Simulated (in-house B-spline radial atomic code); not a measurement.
# At²⁵⁺: excited configurations

Aim: the energies of several excited configurations of At²⁵⁺ above a reference configuration, each from its own self-consistent run.

Program: in-house B-spline radial atomic code version 1. Level of theory: Dirac-Hartree-Fock, average of configuration, Fermi nucleus, basis-set limit. These are calculated values, not measurements, unless marked.

**1. The system**

| Item | Value |
| --- | --- |
| element | astatine (Z = 85) |
| charge | +25 |
| electrons | 60 |
| configuration | [Kr] 4d10 4f14 |
| Hamiltonian | Dirac-Coulomb |
| nucleus | Fermi, rms radius 5.539 fm |

The outer shells:

[Kr] 4d10 4f14
```
[Kr] core
4d [↑↓][↑↓][↑↓][↑↓][↑↓]
4f [↑↓][↑↓][↑↓][↑↓][↑↓][↑↓][↑↓]
```

Input settings:

```ini
Z = 85
electrons = 60.0
configuration = [Kr] 4d10 4f14
hamiltonian = dirac
method = hf
spin_polarised = False
nucleus = fermi
rms_radius = 5.539118752509976
mass_number = 210
atomic_mass = 209.987147423
speed_of_light = 137.035999084
```

From the earlier run of the reference: total energy -22647.833251 hartree. Levels, eight at most:

```
orbital  occupation  energy (eV)  <r> (bohr)
  3d5/2           6     -3478.16      0.1546
  4s1/2           2     -1697.74      0.3611
  4p1/2           2     -1557.91      0.3609
  4p3/2           4     -1404.76      0.3923
  4d3/2           4     -1177.61      0.3914
  4d5/2           6     -1148.38      0.4014
  4f5/2           6      -851.12      0.3936
  4f7/2           8      -844.06      0.3985
```

**2. Run with [Kr] 4d10 4f13 7g1**

Changes to the settings of step 1:

```diff
@@ -2,3 +2,3 @@
 electrons = 60.0
-configuration = [Kr] 4d10 4f14
+configuration = [Kr] 4d10 4f13 7g1
 hamiltonian = dirac
```

From the run's result record (rounded, not every field):

```text
{
  "status": "converged",
  "iterations": 9,
  "energy [hartree]": {"total": -22624.0192695, "kinetic": 26692.5288908, "nuclear": -55977.2579669, "coulomb": 7040.04534199, "exact_exchange": -379.335535399},
  "breit [hartree]": {"gaunt": 31.26565, "retardation": -3.301654, "frequency_dependence": -0.6723464},
  "qed [hartree]": {"self_energy": 24.2252, "uehling": -5.394239, "wichmann_kroll": 0.2604793},
  "recoil [hartree]": 0.03500589,
  "total_with_corrections [hartree]": -22577.6011807,
  "orbitals [hartree, bohr; first row names the columns]": [
    ["name", "occ", "eps", "<r>"],
    ["1s1/2", 2.0, -3568.6535, 0.015288],
    ["2s1/2", 2.0, -673.95349, 0.063542],
    ["2p1/2", 2.0, -648.09838, 0.052013],
    ["2p3/2", 4.0, -552.34092, 0.061264],
    ["3s1/2", 2.0, -186.27414, 0.16486],
    ["3p1/2", 2.0, -174.6445, 0.15571],
    ["3p3/2", 4.0, -152.73902, 0.17235],
    ["3d3/2", 4.0, -134.0591, 0.14955],
    ["3d5/2", 6.0, -129.48605, 0.15458],
    ["4s1/2", 2.0, -63.815834, 0.35994],
    ["4p1/2", 2.0, -58.668786, 0.35955],
    ["4p3/2", 4.0, -52.98517, 0.39051],
    ["4d3/2", 4.0, -44.619267, 0.38894],
    ["4d5/2", 6.0, -43.530054, 0.39868],
    ["4f5/2", 5.5714, -32.679488, 0.38857],
    ["4f7/2", 7.4286, -32.413828, 0.39325],
    ["7g7/2", 0.44444, -7.1630466, 2.3134],
    ["7g9/2", 0.55556, -7.1609418, 2.3147]
  ],
  "sum_r [bohr^k]": {"-1": 658.6325, "1": 17.71211, "2": 12.04865},
  "energy_minus_base [hartree]": 23.8139819,
  "energy_minus_base_with_corrections [hartree]": 23.811618
}
```

Run time: 1.9 s. Hardware: 1 thread, shared host.

energy_minus_base is the energy less that of the reference run.

**3. Configuration [Kr] 4d9 4f14 7d1**

Changes to the settings of step 2:

```diff
@@ -2,3 +2,3 @@
 electrons = 60.0
-configuration = [Kr] 4d10 4f13 7g1
+configuration = [Kr] 4d9 4f14 7d1
 hamiltonian = dirac
```

Result record:

```text
{
  "status": "converged",
  "iterations": 9,
  "energy [hartree]": {"total": -22614.6018455, "kinetic": 26682.0487469, "nuclear": -55959.2787456, "coulomb": 7041.05889866, "exact_exchange": -378.430745455},
  "breit [hartree]": {"gaunt": 31.2316, "retardation": -3.296254, "frequency_dependence": -0.672235},
  "qed [hartree]": {"self_energy": 24.22511, "uehling": -5.394459, "wichmann_kroll": 0.2604897},
  "recoil [hartree]": 0.03500738,
  "total_with_corrections [hartree]": -22568.2125933,
  "orbitals [hartree, bohr; first row names the columns]": [
    ["name", "occ", "eps", "<r>"],
    ["1s1/2", 2.0, -3568.8701, 0.015288],
    ["2s1/2", 2.0, -674.08936, 0.063534],
    ["2p1/2", 2.0, -648.25703, 0.052007],
    ["2p3/2", 4.0, -552.47807, 0.061255],
    ["3s1/2", 2.0, -186.2117, 0.16483],
    ["3p1/2", 2.0, -174.59623, 0.15568],
    ["3p3/2", 4.0, -152.67764, 0.17231],
    ["3d3/2", 4.0, -134.02082, 0.14968],
    ["3d5/2", 6.0, -129.44156, 0.15472],
    ["4s1/2", 2.0, -63.708913, 0.36002],
    ["4p1/2", 2.0, -58.54347, 0.35964],
    ["4p3/2", 4.0, -52.867437, 0.39067],
    ["4d3/2", 3.6, -44.597193, 0.38883],
    ["4d5/2", 5.4, -43.511008, 0.39855],
    ["4f5/2", 6.0, -32.567601, 0.38899],
    ["4f7/2", 8.0, -32.302949, 0.39367],
    ["7d3/2", 0.4, -9.3064787, 1.9979],
    ["7d5/2", 0.6, -9.223049, 2.0168]
  ],
  "sum_r [bohr^k]": {"-1": 658.4209, "1": 17.4104, "2": 10.4651},
  "energy_minus_base [hartree]": 33.2314058,
  "energy_minus_base_with_corrections [hartree]": 33.2002054
}
```

It took 1.6 s on 1 thread, shared host.

**4. Run with [Kr] 4d9 4f14 6f1**

Changes to the settings of step 3:

```diff
@@ -2,3 +2,3 @@
 electrons = 60.0
-configuration = [Kr] 4d9 4f14 7d1
+configuration = [Kr] 4d9 4f14 6f1
 hamiltonian = dirac
```

Result record:

```text
{
  "status": "converged",
  "iterations": 9,
  "energy [hartree]": {"total": -22616.7428314, "kinetic": 26684.0478239, "nuclear": -55975.0285562, "coulomb": 7052.71617902, "exact_exchange": -378.478278104},
  "breit [hartree]": {"gaunt": 31.22919, "retardation": -3.295922, "frequency_dependence": -0.6722055},
  "qed [hartree]": {"self_energy": 24.22494, "uehling": -5.394455, "wichmann_kroll": 0.2604895},
  "recoil [hartree]": 0.03500844,
  "total_with_corrections [hartree]": -22570.3557829,
  "orbitals [hartree, bohr; first row names the columns]": [
    ["name", "occ", "eps", "<r>"],
    ["1s1/2", 2.0, -3568.6845, 0.015288],
    ["2s1/2", 2.0, -673.89454, 0.063534],
    ["2p1/2", 2.0, -648.06467, 0.052006],
    ["2p3/2", 4.0, -552.28347, 0.061254],
    ["3s1/2", 2.0, -186.0034, 0.16483],
    ["3p1/2", 2.0, -174.38879, 0.15568],
    ["3p3/2", 4.0, -152.4702, 0.17231],
    ["3d3/2", 4.0, -133.81435, 0.14968],
    ["3d5/2", 6.0, -129.2348, 0.15472],
    ["4s1/2", 2.0, -63.513748, 0.36008],
    ["4p1/2", 2.0, -58.348313, 0.35971],
    ["4p3/2", 4.0, -52.675164, 0.39076],
    ["4d3/2", 3.6, -44.404217, 0.38898],
    ["4d5/2", 5.4, -43.318782, 0.3987],
    ["4f5/2", 6.0, -32.376193, 0.3892],
    ["4f7/2", 8.0, -32.11192, 0.39389],
    ["6f5/2", 0.42857, -11.419454, 1.4839],
    ["6f7/2", 0.57143, -11.382738, 1.4894]
  ],
  "sum_r [bohr^k]": {"-1": 658.6062, "1": 16.89324, "2": 8.456097},
  "energy_minus_base [hartree]": 31.09042,
  "energy_minus_base_with_corrections [hartree]": 31.0570158
}
```

Run time: 1.5 s. Hardware: 1 thread, shared host.

**5. Run with [Kr] 4d9 4f14 8f1**

Changes to the settings of step 4:

```diff
@@ -2,3 +2,3 @@
 electrons = 60.0
-configuration = [Kr] 4d9 4f14 6f1
+configuration = [Kr] 4d9 4f14 8f1
 hamiltonian = dirac
```

Result record:

```text
{
  "status": "converged",
  "iterations": 9,
  "energy [hartree]": {"total": -22611.4270219, "kinetic": 26678.7868002, "nuclear": -55942.3785723, "coulomb": 7030.56461822, "exact_exchange": -378.399867954},
  "breit [hartree]": {"gaunt": 31.22848, "retardation": -3.295729, "frequency_dependence": -0.6722342},
  "qed [hartree]": {"self_energy": 24.22514, "uehling": -5.394484, "wichmann_kroll": 0.260491},
  "recoil [hartree]": 0.03500233,
  "total_with_corrections [hartree]": -22565.040349,
  "orbitals [hartree, bohr; first row names the columns]": [
    ["name", "occ", "eps", "<r>"],
    ["1s1/2", 2.0, -3569.0696, 0.015288],
    ["2s1/2", 2.0, -674.2827, 0.063534],
    ["2p1/2", 2.0, -648.45217, 0.052006],
    ["2p3/2", 4.0, -552.67154, 0.061254],
    ["3s1/2", 2.0, -186.39009, 0.16482],
    ["3p1/2", 2.0, -174.77571, 0.15567],
    ["3p3/2", 4.0, -152.85583, 0.1723],
    ["3d3/2", 4.0, -134.20105, 0.14968],
    ["3d5/2", 6.0, -129.62126, 0.15471],
    ["4s1/2", 2.0, -63.880281, 0.36],
    ["4p1/2", 2.0, -58.714705, 0.35962],
    ["4p3/2", 4.0, -53.038047, 0.39064],
    ["4d3/2", 3.6, -44.767051, 0.38881],
    ["4d5/2", 5.4, -43.680586, 0.39852],
    ["4f5/2", 6.0, -32.738476, 0.38889],
    ["4f7/2", 8.0, -32.473708, 0.39357],
    ["8f5/2", 0.42857, -6.0894072, 2.9766],
    ["8f7/2", 0.57143, -6.0753132, 2.984]
  ],
  "sum_r [bohr^k]": {"-1": 658.2221, "1": 18.38009, "2": 15.95305},
  "energy_minus_base [hartree]": 36.4062295,
  "energy_minus_base_with_corrections [hartree]": 36.3724497
}
```

Run time: 1.7 s. Hardware: 1 thread, shared host.

**6. Configuration [Kr] 4d9 4f14 6g1**

Changes to the settings of step 5:

```diff
@@ -2,3 +2,3 @@
 electrons = 60.0
-configuration = [Kr] 4d9 4f14 8f1
+configuration = [Kr] 4d9 4f14 6g1
 hamiltonian = dirac
```

Result record:

```text
{
  "status": "converged",
  "iterations": 9,
  "energy [hartree]": {"total": -22615.1067951, "kinetic": 26682.4767044, "nuclear": -55968.4968456, "coulomb": 7049.38464223, "exact_exchange": -378.471296137},
  "breit [hartree]": {"gaunt": 31.22803, "retardation": -3.295708, "frequency_dependence": -0.6722417},
  "qed [hartree]": {"self_energy": 24.22522, "uehling": -5.394499, "wichmann_kroll": 0.2604916},
  "recoil [hartree]": 0.03500527,
  "total_with_corrections [hartree]": -22568.720492,
  "orbitals [hartree, bohr; first row names the columns]": [
    ["name", "occ", "eps", "<r>"],
    ["1s1/2", 2.0, -3568.7627, 0.015288],
    ["2s1/2", 2.0, -673.97661, 0.063534],
    ["2p1/2", 2.0, -648.14597, 0.052006],
    ["2p3/2", 4.0, -552.36539, 0.061254],
    ["3s1/2", 2.0, -186.07807, 0.16482],
    ["3p1/2", 2.0, -174.4643, 0.15567],
    ["3p3/2", 4.0, -152.54262, 0.17229],
    ["3d3/2", 4.0, -133.88977, 0.14967],
    ["3d5/2", 6.0, -129.30953, 0.15471],
    ["4s1/2", 2.0, -63.552599, 0.36],
    ["4p1/2", 2.0, -58.387547, 0.35963],
    ["4p3/2", 4.0, -52.710907, 0.39067],
    ["4d3/2", 3.6, -44.441354, 0.38886],
    ["4d5/2", 5.4, -43.355033, 0.39858],
    ["4f5/2", 6.0, -32.415461, 0.38904],
    ["4f7/2", 8.0, -32.150693, 0.39373],
    ["6g7/2", 0.44444, -9.7628199, 1.5841],
    ["6g9/2", 0.55556, -9.7605318, 1.5851]
  ],
  "sum_r [bohr^k]": {"-1": 658.5294, "1": 16.98669, "2": 8.810498},
  "energy_minus_base [hartree]": 32.7264562,
  "energy_minus_base_with_corrections [hartree]": 32.6923067
}
```

Run time: 1.7 s. Hardware: 1 thread, shared host.

**7. Energies above the reference**

| net move | configuration | energy above the reference (eV) | with Breit, QED, recoil (eV) | largest <r> (bohr) |
| --- | --- | --- | --- | --- |
| 4f → 7g | [Kr] 4d10 4f13 7g1 | 648.01 | 647.95 | 2.31 |
| 4d → 6f | [Kr] 4d9 4f14 6f1 | 846.01 | 845.10 | 1.49 |
| 4d → 6g | [Kr] 4d9 4f14 6g1 | 890.53 | 889.60 | 1.59 |
| 4d → 7d | [Kr] 4d9 4f14 7d1 | 904.27 | 903.42 | 2.02 |
| 4d → 8f | [Kr] 4d9 4f14 8f1 | 990.66 | 989.74 | 2.98 |

Quantum defects of the promoted electron, δ = n − ζ/√(−2ε) with ζ = 26 and ε its orbital energy in hartree:

| promotion | δ |
| --- | --- |
| 4f → 7g | 0.130 |
| 4d → 6f | 0.555 |
| 4d → 6g | 0.116 |
| 4d → 7d | 0.957 |
| 4d → 8f | 0.545 |

The lowest of them is 4f → 7g at 648.01 eV and the highest 4d → 8f at 990.66 eV. 3 of them lie more than 2 % above the ionisation threshold that Koopmans' theorem gives (844.06 eV), where such states can decay by emitting an electron. Two partly filled shells share a symmetry and can mix in the average, which may lower the energy, for: 4d → 7d. These are averages over configurations, without correlation, not spectroscopic levels.
